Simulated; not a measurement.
Runs of the program on LiCuAuO2. The structure is trigonal, space group R3m (No. 160). Conventional cell: a = 3.274 Å, b = 3.274 Å, c = 19.256 Å, α = 90.00°, β = 90.00°, γ = 120.00°. Around Au (site symmetry 3m) lie 2 O at 2.07 to 2.10 Å. Cu (site symmetry 3m) is surrounded by 3 O at 2.01 Å. O (site symmetry 3m) is surrounded by 3 Li at 1.90 Å and 1 Au at 2.10 Å. O (site symmetry 3m) is surrounded by 3 Cu at 2.01 Å and 1 Au at 2.07 Å. Li (site symmetry 3m) is surrounded by 3 O at 1.90 Å. The cell comes from a database or a generator and needn't be the stable form of this composition.

```csv
level,gap on the mesh (eV),pressure (GPa),relaxed volume (Å³/atom)
PBE+D3(BJ),none,0.0,11.48
PBE+D3(BJ)-ATM,none,0.0,11.60
PBE+D4,none,0.0,11.60
PBE,none,0.0,(a)
```

Alike in all rows: task relaxation of cell and atoms; potentials or basis built-in PAW; no spin polarisation; cell relaxed; k mesh 9 × 9 × 9; cutoff (eV) 420; smearing fermi-dirac 0.05 eV.

Q: Fill in the values left out.

A: (a) 12.52.

Caveats: the plane-wave basis is chosen anew once the cell has moved, so the energies of steps on either side of that aren't comparable; an odd number of electrons without spin polarisation forces a metal; a magnetic or distorted state may lie lower; the run has no spin polarisation; semilocal functionals often make such compounds metallic where correlation or magnetic order opens a gap, which also shifts bond lengths; pairwise dispersion overbinds metals, which lowers pressure and volume (some runs).

A k mesh can miss the band edges, and the runs leave out spin-orbit coupling on Au.

A gap of «none» marks a metal or a gap under the smearing width.

Timing: 4 timed runs behind this (inputs of 5 atoms) took 97 s to 2.2 min of wall time each, on 2 threads of AMD EPYC 7R43 (Zen 3). Of these: PBE+D3(BJ) cell relaxation, 1.8 min; PBE cell relaxation, 2.1 min; PBE+D4 cell relaxation, 2.2 min. Launch command: `dft run input.yaml --threads 2 --pin off --max-ram 5632MiB --backend cpu --events-out ev --progress --plain --runs-dir out`. The times give a sense of scale, and aren't a controlled comparison. The hosts were shared, and the program was a development build.
